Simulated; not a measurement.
# SnO2: S on a O site, part 2 of 3

What does S on a O site do to the electrons of SnO2 (P4_2/mnm host)? The defect is relaxed in a supercell and its densities are compared with the perfect crystal's.

DFT PBE, scalar-relativistic, plane waves, PAW. Earlier steps stand in the parts before.

## Step 4: The neutral defect

Input file input.yaml:

```yaml
crystal:
  lattice:
    - [-4.738, -4.738, 3.1865]
    - [-4.738, 4.738, 3.1865]
    - [-9.476, 0.0, -6.373]
  atoms:
    - { symbol: Sn, position: [0.0213877531, 0.0008510842, 0.0131230268], spin: 0.2 }
    - { symbol: Sn, position: [0.2427155328, 0.252123874, 0.7493794727] }
    - { symbol: Sn, position: [0.4975033861, 0.5001781242, -0.0003108558] }
    - { symbol: Sn, position: [0.4974657632, 0.5026816189, 0.4999529422] }
    - { symbol: Sn, position: [0.7526015365, 0.7503371305, 0.2514387324] }
    - { symbol: Sn, position: [0.745838444, 0.7553957376, 0.7493697231] }
    - { symbol: Sn, position: [-0.0024440644, 0.0010451852, 0.4987152289] }
    - { symbol: Sn, position: [0.2479552801, 0.2511365319, 0.2509893066] }
    - { symbol: Sn, position: [0.7347073409, 0.2667071063, 0.7389803749], spin: 0.2 }
    - { symbol: Sn, position: [0.0008935578, 0.5025642442, 0.4995088403] }
    - { symbol: Sn, position: [0.2500427728, 0.7508822484, 0.751214844] }
    - { symbol: Sn, position: [0.2585967755, 0.7438893075, 0.2566004855] }
    - { symbol: Sn, position: [0.4920319468, 0.0013705738, 0.0019395325], spin: 0.2 }
    - { symbol: Sn, position: [0.4980439268, 0.0018318486, 0.500297039] }
    - { symbol: Sn, position: [0.7468218927, 0.2532873837, 0.2502607196] }
    - { symbol: Sn, position: [-0.0009791157, 0.5027767055, 0.0012093143] }
    - { symbol: S, position: [0.8122940688, 0.0041975009, 0.8975062471], spin: 0.2 }
    - { symbol: O, position: [0.0193632782, 0.3178620721, 0.6680808251] }
    - { symbol: O, position: [0.2716215089, 0.5641454343, 0.9207480203] }
    - { symbol: O, position: [0.2746603571, 0.5606078481, 0.4230547083] }
    - { symbol: O, position: [0.5286347721, 0.811841625, 0.1705892119] }
    - { symbol: O, position: [0.5246113782, 0.8101317247, 0.6663171922] }
    - { symbol: O, position: [0.7731589438, 0.0649135556, 0.4166989592] }
    - { symbol: O, position: [0.0240173296, 0.3112826356, 0.1698314887] }
    - { symbol: O, position: [0.681673304, 0.4786877203, 0.8287248038] }
    - { symbol: O, position: [0.9340593032, 0.7268179775, 0.5802047102] }
    - { symbol: O, position: [0.204113901, 0.9715779058, 0.8353207204] }
    - { symbol: O, position: [0.1879649609, 0.9744542706, 0.3324542047] }
    - { symbol: O, position: [0.4356504898, 0.2262466867, 0.0814214973] }
    - { symbol: O, position: [0.4336041221, 0.2274641552, 0.5805205457] }
    - { symbol: O, position: [0.6826449777, 0.4775861465, 0.3301623236] }
    - { symbol: O, position: [0.9499070226, 0.7193433092, 0.0879564736] }
    - { symbol: O, position: [0.4659905358, 0.1943372487, 0.8318344761] }
    - { symbol: O, position: [0.7246670865, 0.4473056896, 0.5730329996] }
    - { symbol: O, position: [0.9791347036, 0.6690047865, 0.8245592601] }
    - { symbol: O, position: [0.979127896, 0.6879165011, 0.3312159387] }
    - { symbol: O, position: [0.2303239994, 0.9366197971, 0.0933142197] }
    - { symbol: O, position: [0.2203036483, 0.9396401825, 0.5831445765] }
    - { symbol: O, position: [0.4731225636, 0.1870002579, 0.3304915133] }
    - { symbol: O, position: [0.7249353315, 0.4375218644, 0.0789712027] }
    - { symbol: O, position: [0.7954009523, 0.0349400552, 0.6570650314] }
    - { symbol: O, position: [0.0624166171, 0.2767327625, 0.4195147377] }
    - { symbol: O, position: [0.3166467562, 0.5247827428, 0.6702709612] }
    - { symbol: O, position: [0.316557118, 0.5245479143, 0.1715647396] }
    - { symbol: O, position: [0.5456432196, 0.7743697628, 0.9176884834] }
    - { symbol: O, position: [0.5606655196, 0.7774655471, 0.4183635666] }
    - { symbol: O, position: [0.8136452393, 0.0259969122, 0.1719862395] }
    - { symbol: O, position: [0.0688453171, 0.2747555375, 0.9232532561] }
magnetization:
  spin_polarized: true
basis:
  ecutwfc: 420
  fft_grid_basis: typed
kpoints:
  mp_grid: { grid: [2, 2, 1] }
hamiltonian:
  xc: pbe
  pseudopotentials: { kind: paw }
scf:
  occupations: { method: gaussian, width: 0.05 }
output:
  forces: true
  stress: false
  eigenvalues: true
  bader: true
  write_density: true
  volumetric_format: npy
  populations: true
```

On the command line:

```bash
$ dft run input.yaml --threads 4 --pin off --max-ram 10240MiB --backend cpu --events-out ev --progress --plain --runs-dir out
```

Output:

```text
Warning: RAYON_NUM_THREADS=4 ignored (pool sized by the plan → 4); use --threads N
[... 10 set-up lines as earlier in the session ...]
Crystal: 48 atoms, lattice volume = 572.261 Å³
Basis set: ecut = 420 eV, 11203 PW (Γ), exchange–correlation on 100×100×160 points (8 copies of the dense FFT grid, shifted against one another)
Bands: 257, of which v1, the nominal top of the filled ones, is band 208 counted from 1 (207 counted from 0)
[... 2 set-up lines as earlier in the session ...]
Magnetic group: BNS 1.1 (UNI 1), of the structure as read, at distance tolerance 8.3e-5 Å
k-points: 4
[... 7 set-up lines as earlier in the session ...]
Initial density: superposition of atomic densities (chi_scale 0.1, normalization cell, long waves kept (reshape's long-wave potential 0.24 eV rms))
Starting moments: Σ|m| = 0.8 μB on 4 of 48 sites
[... 2 set-up lines as earlier in the session ...]
SCF iter   1: F=—  HF=-114883.747748 eV  |F-HF|=—  |Δ(HF+E_count)|=         —  Δρ=4.57e-2 (↑4.39e-2 ↓4.57e-2)  dr2=3.38e1  dr2_m=8.82e-2  M=0.000 μB ∫|m|=0.069 μB  β_m=0.30  ethr=3.10e-3  ⟨swp⟩=6.0  Hψ=8340  notcnv=0  defer=52
preconditioner: auto → Resta (q_TF=auto, 2.587 Å⁻¹)  ε∞=3.5  [insulator: Δε(μ)=1.838 eV  Ē_g=20.057 eV  σ=0.050 eV  W_gap=1.00  n_scr=166 (ndim 8)  ℏωp=31.7 eV  f_vac=0.000  D(μ)=0.00/eV (n_scr^D=0)  ε∞_Penn≈3.5]
spin=Collinear: Resta preconditioning applied to the charge; magnetization (m = ρ↑ − ρ↓) channel mixes plain (no charge-response kernel on spin).
SCF iter   2: F=—  HF=-114877.629701 eV  |F-HF|=—  |Δ(HF+E_count)|=    6.12e0  Δρ=2.91e-2 (↑2.77e-2 ↓2.91e-2)  dr2=1.21e1  dr2_m=4.37e-2  M=0.000 μB ∫|m|=0.054 μB  β_m=0.30  ethr=3.10e-3  ⟨swp⟩=2.8  Hψ=3224  notcnv=0  defer=340
SCF iter   3: F=—  HF=-114875.041738 eV  |F-HF|=—  |Δ(HF+E_count)|=    2.59e0  Δρ=1.32e-2 (↑1.24e-2 ↓1.32e-2)  dr2=1.73e0  dr2_m=2.17e-2  M=0.000 μB ∫|m|=0.042 μB  β_m=0.30  ethr=2.91e-3  ⟨swp⟩=2.2  Hψ=2540  notcnv=0  defer=340
SCF iter   4: F=—  HF=-114874.794830 eV  |F-HF|=—  |Δ(HF+E_count)|=   2.47e-1  Δρ=2.98e-3 (↑2.98e-3 ↓2.59e-3)  dr2=9.16e-2  dr2_m=1.08e-2  M=0.000 μB ∫|m|=0.032 μB  β_m=0.30  ethr=4.15e-4  ⟨swp⟩=3.0  Hψ=4082  notcnv=0  defer=342
SCF iter   5: F=—  HF=-114874.814452 eV  |F-HF|=—  |Δ(HF+E_count)|=   1.96e-2  Δρ=2.10e-3 (↑2.10e-3 ↓1.80e-3)  dr2=4.33e-2  dr2_m=5.38e-3  M=0.000 μB ∫|m|=0.025 μB  β_m=0.30  ethr=2.20e-5  ⟨swp⟩=2.0  Hψ=1732  notcnv=0  defer=342
SCF iter   6: F=—  HF=-114874.846548 eV  |F-HF|=—  |Δ(HF+E_count)|=   3.21e-2  Δρ=8.96e-4 (↑8.82e-4 ↓8.96e-4)  dr2=4.29e-3  dr2_m=2.69e-3  M=0.000 μB ∫|m|=0.019 μB  β_m=0.30  ethr=1.04e-5  ⟨swp⟩=2.0  Hψ=3394  notcnv=0  defer=342
SCF iter   7: F=—  HF=-114874.848528 eV  |F-HF|=—  |Δ(HF+E_count)|=   1.98e-3  Δρ=5.48e-4 (↑5.28e-4 ↓5.48e-4)  dr2=6.64e-4  dr2_m=1.35e-3  M=0.000 μB ∫|m|=0.015 μB  β_m=0.30  ethr=1.03e-6  ⟨swp⟩=2.0  Hψ=2490  notcnv=0  defer=342
Mixer restart at iter 7: flushing history
spin-set hold released at iteration 7 (site moments contracting): the magnetisation degrees of freedom join the quasi-Newton model from the next iteration; the mixer history was flushed
SCF iter   8: F=—  HF=-114874.848812 eV  |F-HF|=—  |Δ(HF+E_count)|=   2.84e-4  Δρ=3.85e-4 (↑3.81e-4 ↓3.85e-4)  dr2=3.42e-4  dr2_m=6.78e-4  M=0.000 μB ∫|m|=0.011 μB  β_m=0.65  ethr=1.60e-7  ⟨swp⟩=1.5  Hψ=2102  notcnv=0  defer=342
SCF iter   9: F=—  HF=-114874.849321 eV  |F-HF|=—  |Δ(HF+E_count)|=   5.09e-4  Δρ=6.13e-5 (↑6.13e-5 ↓5.35e-5)  dr2=5.82e-5  dr2_m=2.79e-6  M=0.000 μB ∫|m|=0.003 μB  β_m=0.61  ethr=8.23e-8  ⟨swp⟩=2.0  Hψ=2738  notcnv=0  defer=342
SCF iter  10: F=—  HF=-114874.849929 eV  |F-HF|=—  |Δ(HF+E_count)|=   6.08e-4  Δρ=2.43e-5 (↑2.03e-5 ↓2.43e-5)  dr2=1.01e-5  dr2_m=7.00e-7  M=0.000 μB ∫|m|=0.001 μB  β_m=0.76  ethr=1.40e-8  ⟨swp⟩=2.0  Hψ=2810  notcnv=0  defer=342
SCF iter  11: F=—  HF=-114874.849941 eV  |F-HF|=—  |Δ(HF+E_count)|=   1.18e-5  Δρ=1.13e-5 (↑1.13e-5 ↓9.19e-6)  dr2=2.43e-6  dr2_m=5.13e-8  M=0.000 μB ∫|m|=0.000 μB  β_m=0.75  ethr=2.42e-9  ⟨swp⟩=2.0  Hψ=2738  notcnv=0  defer=342
SCF iter  12: F=—  HF=-114874.849942 eV  |F-HF|=—  |Δ(HF+E_count)|=   1.34e-6  Δρ=3.98e-6 (↑3.92e-6 ↓3.98e-6)  dr2=2.62e-7  dr2_m=2.35e-9  M=0.000 μB ∫|m|=0.000 μB  β_m=0.67  ethr=5.84e-10  ⟨swp⟩=2.0  Hψ=2738  notcnv=0  defer=342
SCF iter  13: F=—  HF=-114874.849942 eV  |F-HF|=—  |Δ(HF+E_count)|=   3.51e-8  Δρ=1.09e-6 (↑1.09e-6 ↓9.81e-7)  dr2=1.31e-8  dr2_m=2.26e-9  M=0.000 μB ∫|m|=0.000 μB  β_m=0.78  ethr=2.40e-11  ⟨swp⟩=14.0  Hψ=10831  notcnv=0
SCF iter  14: F=-114874.849942 eV  HF=-114874.849942 eV  |F-HF|=3.77e-9  |Δ(HF+E_count)|=   1.33e-8  Δρ=7.47e-7 (↑6.18e-7 ↓7.47e-7)  dr2=8.00e-9  dr2_m=3.74e-10  M=0.000 μB ∫|m|=0.000 μB  ethr=3.16e-12  ⟨swp⟩=3.0  Hψ=4528  notcnv=0
SCF 1 converged in 14 iterations: F = -114874.849942 eV  dr2 = 8.00e-9
WARN: the starting moments were not kept: the SCF closed with an absolute magnetisation of 3.1e-5 μB, where they sum to 0.8 μB in size (4 sites). That is at most 0.1 of that sum. Measured as dr2_m measures the in/out step, that magnetisation stands 5.1e-11 eV from none, at or under the dr2_threshold of 1.0e-7 eV: it is no larger than a step whose dr2_m would equal this threshold. The system may hold no moment; this SCF shows only that its start led to no more than that. To try another start: raise the starting moments (crystal.atoms[].spin, magnetization.per_species, magnetization.initial_magnetization, or on a non-collinear deck that types none of these the spinor_matrix: blocks that start its atoms; where the total moment is fixed, keep their sum and leave initial_magnetization as it is; typed ones take the place of any that the run laid by itself, positive ones on a crystal's lanthanoids without a Hubbard term where scf.initial_density.shell_occupations: [] is typed) or, if the notice of its spin-set hold's release reads "site moments contracting" or "site moments show no strong build", lengthen the hold (scf.mixing.spin_hold: { on: { confirm: 4 } }). Each may lead to a state that holds a moment. A second SCF, from the converged charge density, with the starting moments and any scf.initial_density.shell_occupations laid on it anew, would have followed, and was not run: the deck does not ask for one (magnetization.retry_lost_moments is false, the default). To let it run, set magnetization.retry_lost_moments: true and run the deck again, where that key's refused combinations let it; where memory then withholds it, that run's warning says so.
SCF converged after 14 iterations
Magnetization: 0.0000 μB (208.0000 up, 208.0000 down)
Absolute magnetization: 0.0000 μB (∫|ρ↑−ρ↓|, with the PAW one-centre terms)
Spin contamination: 0.0000 ħ² per cell (⟨S²⟩ above its minimum at these occupations)
Per-site moments (μB) at R_I (Å): [(-2.83668943955957e-8, 0.8006226554615724), (-4.8523904236055106e-8, 0.8431703667657514), (-3.108097827200139e-8, 0.8364126352575285), (9.356384536095091e-9, 0.8301590686798018), (-2.4483706725722922e-8, 0.844199979169864), (-3.673046232798106e-8, 0.844655062498878), (-3.659443329419972e-9, 0.8386536311689395), (8.221726897953702e-9, 0.8431731897317323), (-2.277829184010879e-8, 0.821237169521037), (1.753061407432748e-10, 0.8402074518185532), (-2.89564024353268e-9, 0.8473823862456453), (-6.2816091784264645e-9, 0.8299448128688555), (5.125708118480192e-9, 0.821615925404208), (1.93462982657558e-8, 0.8458432466694638), (3.6059607682068326e-9, 0.8419246960470949), (-1.4468316032115276e-8, 0.841409735262654), (-4.686583756942933e-6, 0.9502140983169144), (6.652374828243847e-7, 0.8408567304909492), (-7.364989897326011e-8, 0.841409735262654), (-1.0624956067038389e-7, 0.8299448128688555), (7.651495902263229e-7, 0.842980691831163), (-8.78152815693472e-8, 0.844655062498878), (-3.2498473142211034e-8, 0.8430705727093957), (-9.161149483494216e-8, 0.8452765565517567), (7.149891572678893e-7, 0.8405440422212734), (-9.944906014446487e-8, 0.8437593547332533), (8.71589338698296e-7, 0.8490899317752608), (-9.800553324403231e-8, 0.8451132672110562), (7.002879995566223e-7, 0.8437504923381173), (-7.789753718644208e-8, 0.8465030931794493), (-8.887575063625814e-8, 0.8419246960470949), (7.798168055482619e-7, 0.844817060015845), (1.7749762338122483e-6, 0.8477764962556582), (3.2189404249684833e-7, 0.821237169521037), (1.1238263173606479e-8, 0.8527796030374513), (-8.088955801313987e-8, 0.8428591251142794), (6.223392596040469e-7, 0.8006226554615724), (-1.1478106597066847e-7, 0.8514684946674822), (-7.12112472453796e-8, 0.8431731897317323), (-9.848368629093548e-8, 0.8477917461785023), (8.751208215811217e-7, 0.8386536311689395), (-1.1206228288400644e-7, 0.8466684648141193), (-3.45858065837605e-8, 0.8452897304155238), (-9.074649724046331e-8, 0.8446897346279666), (9.114177090876977e-7, 0.8364126352575285), (-9.54235669602509e-8, 0.848290332517575), (8.074609173671024e-7, 0.842266754798317), (8.88877324524747e-7, 0.8404296066004695)]
Free energy (F): -114874.849942 eV
Harris-Foulkes:  -114874.849942 eV  (|F-HF|=3.77e-9)
Internal energy: -114874.849942 eV  (E = F + TS)
E sigma→0 (E₀):  -114874.849942 eV
Fermi energy:    10.605572 eV
--- Per-component energies (eV) ---
  E_band       = -804.230081
  E_kinetic    = 8626.934354
  E_local      = -22506.080331  (includes V_loc(G=0)·N_el)
  E_nonlocal   = 1060.592802
  E_hartree    = 11814.103770
  E_xc         = -8469.194385
  E_vxc        = -4513.839511  (∫ρ·V_xc dr)
  E_paw        = -71882.859415  (= ΣΔE_a)
  E_vpaw       = -7100.118401  (= ΣTr[D̂ρ^β])
  E_aug_tail   = 0.076789  (compensation charges beyond the density's cutoff)
  E_ewald      = -33518.423526
  E_smearing   = -0.000000  (= −TS)
  E_closure    = -0.000000  (closes the sum)
  Σ components = -114874.849942   (vs F -114874.849942, Δ=0.00e0)
--- Forces (eV/Å), atoms counted from 1 ---
  atom   1  Sn     0.00307559    -0.00031651     0.00562502
  atom   2  Sn     0.00467178    -0.00161282     0.00229884
  atom   3  Sn     0.00259706    -0.00002727    -0.00239235
  atom   4  Sn     0.00072699    -0.00055109    -0.00123977
  atom   5  Sn    -0.00225332    -0.00058894    -0.00444791
  atom   6  Sn     0.01064619     0.00028721     0.00479017
  atom   7  Sn    -0.00050334    -0.00309939    -0.00017888
  atom   8  Sn    -0.00394291    -0.00090944    -0.00534261
  atom   9  Sn     0.00091416    -0.00201478     0.00068443
  atom  10  Sn     0.00152876     0.00025432    -0.00128708
  atom  11  Sn     0.00707156    -0.00497944     0.00879225
  atom  12  Sn    -0.00291918     0.00192512    -0.00259028
  atom  13  Sn    -0.00247047     0.00102735     0.00494885
  atom  14  Sn    -0.00079227    -0.00095937     0.00045257
  atom  15  Sn    -0.00201178    -0.00369765    -0.00579120
  atom  16  Sn     0.00101459    -0.00175015    -0.00142095
  atom  17  S     -0.00528488    -0.00352474    -0.00244212
  atom  18  O     -0.00045210     0.00075799     0.00070719
  atom  19  O     -0.00213123     0.00257663    -0.00275792
  atom  20  O     -0.00143863     0.00039940     0.00215101
  atom  21  O     -0.00327595     0.00473296    -0.00085506
  atom  22  O     -0.00286898     0.00305554    -0.00190108
  atom  23  O     -0.00285545     0.00285346     0.00410712
  atom  24  O      0.00166709     0.00284340     0.00227004
  atom  25  O      0.00123544     0.00438222    -0.00508267
  atom  26  O      0.00106176     0.00233441    -0.00011100
  atom  27  O     -0.00485992     0.00835123    -0.00432949
  atom  28  O      0.00464878    -0.00037622     0.00517185
  atom  29  O      0.00234018     0.00212263    -0.00191105
  atom  30  O      0.00013653     0.00263881    -0.00033347
  atom  31  O     -0.00019462     0.00124741    -0.00088885
  atom  32  O     -0.00398817     0.00502129     0.00680615
  atom  33  O      0.00194428     0.00070717    -0.00541067
  atom  34  O      0.00391987    -0.00190922     0.00034884
  atom  35  O     -0.00615174     0.00315800    -0.00093441
  atom  36  O      0.00246536    -0.00314927     0.00181259
  atom  37  O      0.00462309     0.00193739     0.00031755
  atom  38  O      0.00140584    -0.00296102    -0.00011907
  atom  39  O      0.00228634     0.00249490     0.00047200
  atom  40  O      0.00123991    -0.00210195    -0.00080285
  atom  41  O      0.00014286    -0.00165764     0.00241378
  atom  42  O     -0.00262948    -0.00156779     0.00043991
  atom  43  O     -0.00289356     0.00053412     0.00058323
  atom  44  O     -0.00011179    -0.00087434     0.00134360
  atom  45  O     -0.00038672    -0.00124745    -0.00230685
  atom  46  O     -0.00094537    -0.00273698     0.00100182
  atom  47  O     -0.00245631    -0.00631122    -0.00203656
  atom  48  O     -0.00355193    -0.00671070    -0.00062538
  max |Σ_I F_I| component: 7.56e-6 eV/Å
--- Band table (eV; the first three rows and the last of 8) ---
[... 4 lines left out ...]
--- Löwdin populations: 48 sites ---
  site symbol       q [e]    m [muB]
     0     Sn     12.3759    -0.0000
     1     Sn     12.2614    -0.0000
     2     Sn     12.2539    -0.0000
     3     Sn     12.2415     0.0000
     4     Sn     12.2532    -0.0000
     5     Sn     12.2833    -0.0000
     6     Sn     12.2570     0.0000
     7     Sn     12.2535     0.0000
     8     Sn     12.3826    -0.0000
     9     Sn     12.2398     0.0000
    10     Sn     12.2634     0.0000
    11     Sn     12.2368     0.0000
    12     Sn     12.3918    -0.0000
    13     Sn     12.2531     0.0000
    14     Sn     12.2510     0.0000
    15     Sn     12.2602    -0.0000
    16      S      6.2463    -0.0000
    17      O      6.8136     0.0000
    18      O      6.8093    -0.0000
    19      O      6.8081    -0.0000
    20      O      6.8145     0.0000
    21      O      6.8049    -0.0000
    22      O      6.8116    -0.0000
    23      O      6.8123    -0.0000
    24      O      6.8121     0.0000
    25      O      6.8116    -0.0000
    26      O      6.8148     0.0000
    27      O      6.8101    -0.0000
    28      O      6.8098     0.0000
    29      O      6.8094    -0.0000
    30      O      6.8121    -0.0000
    31      O      6.8177     0.0000
    32      O      6.8082     0.0000
    33      O      6.8027     0.0000
    34      O      6.8045    -0.0000
    35      O      6.8119    -0.0000
    36      O      6.8016     0.0000
    37      O      6.8097    -0.0000
    38      O      6.8090    -0.0000
    39      O      6.8084    -0.0000
    40      O      6.8126     0.0000
    41      O      6.8121    -0.0000
    42      O      6.8102    -0.0000
    43      O      6.8118    -0.0000
    44      O      6.8124     0.0000
    45      O      6.8100    -0.0000
    46      O      6.8118     0.0000
    47      O      6.8109     0.0000
  spilling = 0.005230 (of n_electrons = 416.000000)
--- Bader charges: 48 sites ---
  site symbol  charge [e]  shift [e]    m [muB]
     0     Sn      2.3862     0.0158     0.0000
     1     Sn      2.4989     0.0156     0.0000
     2     Sn      2.5086     0.0163     0.0000
     3     Sn      2.5207     0.0170     0.0000
     4     Sn      2.5075     0.0163     0.0000
     5     Sn      2.4859     0.0150     0.0000
     6     Sn      2.5039     0.0162     0.0000
     7     Sn      2.5056     0.0161     0.0000
     8     Sn      2.3812     0.0148     0.0000
     9     Sn      2.5204     0.0170     0.0000
    10     Sn      2.4982     0.0158     0.0000
    11     Sn      2.5229     0.0170     0.0000
    12     Sn      2.3696     0.0147     0.0000
    13     Sn      2.5042     0.0157     0.0000
    14     Sn      2.5094     0.0163     0.0000
    15     Sn      2.5030     0.0161     0.0000
    16      S     -0.8396     0.0052     0.0000
    17      O     -1.2569     0.0079     0.0000
    18      O     -1.2536     0.0084     0.0000
    19      O     -1.2598     0.0093     0.0000
    20      O     -1.2567     0.0080     0.0000
    21      O     -1.2492     0.0084     0.0000
    22      O     -1.2564     0.0081     0.0000
    23      O     -1.2594     0.0078     0.0000
    24      O     -1.2562     0.0078     0.0000
    25      O     -1.2560     0.0080     0.0000
    26      O     -1.2494     0.0070     0.0000
    27      O     -1.2546     0.0081     0.0000
    28      O     -1.2546     0.0081     0.0000
    29      O     -1.2559     0.0078     0.0000
    30      O     -1.2589     0.0081     0.0000
    31      O     -1.2540     0.0074     0.0000
    32      O     -1.2460     0.0076     0.0000
    33      O     -1.2547     0.0096     0.0000
    34      O     -1.2439     0.0074     0.0000
    35      O     -1.2570     0.0081     0.0000
    36      O     -1.2588     0.0108     0.0000
    37      O     -1.2552     0.0074     0.0000
    38      O     -1.2538     0.0081     0.0000
    39      O     -1.2545     0.0079     0.0000
    40      O     -1.2458     0.0073     0.0000
    41      O     -1.2579     0.0080     0.0000
    42      O     -1.2560     0.0080     0.0000
    43      O     -1.2574     0.0080     0.0000
    44      O     -1.2466     0.0075     0.0000
    45      O     -1.2556     0.0080     0.0000
    46      O     -1.2571     0.0083     0.0000
    47      O     -1.2550     0.0081     0.0000
  estimated error of the sums over rays = 5.1e-4 e
```

Run time: 2.2 min. Hardware: 4 threads of Arm Neoverse V2, shared host; peak memory 3 GiB.

Density of the defect cell less that of the perfect one in a lattice plane of the grid's cell (edges 7.42 and 11.42 Å, at 0.753 of the third edge), which holds Sn and O.

Ten even steps from ' ' (-4.50 e/Å³) to '@' (3.33 e/Å³):
```
==  ::++++++++++++++++++++++****
++....==++++++++++++++++++++****
****++++++++++****++++++++++++**
++++++----++++****++++++++++++++
++++++::::**++++++++++==++**++++
****++++%%%%**++++++++++++**++++
%%@@**++++++++++++++++++++++++**
******++++++--++**++++++++++++++
++++++++++++==++##**++++++++++++
++++++++++++++++**++++++++++++++
**====++++++++++++++++++++++++++
**##++++++++++++++++++++++++++++
++**++++++++++****++++++++++++++
++++++++++++++****++++++**++++++
++++++++++**++++++++++++++**++++
****++++++++++++++++++++++++++++
******++++++++++++++++++++++++++
++++++++++++==****++++++++++++++
++++++++++++==++**++++++++++++++
++++++++++++++++++++++++++++++++
```
Columns run along the first of these edges and rows up along the second, over one cell in 16 and 20 even steps from the bottom left corner. Atoms in the plane (fractional): Sn at (0.75, 0.25), Sn at (0.76, 0.75), Sn at (0.27, 0.74), Sn at (0.25, 0.25), O at (0.06, 0.42).

[end of part 2 of 3]
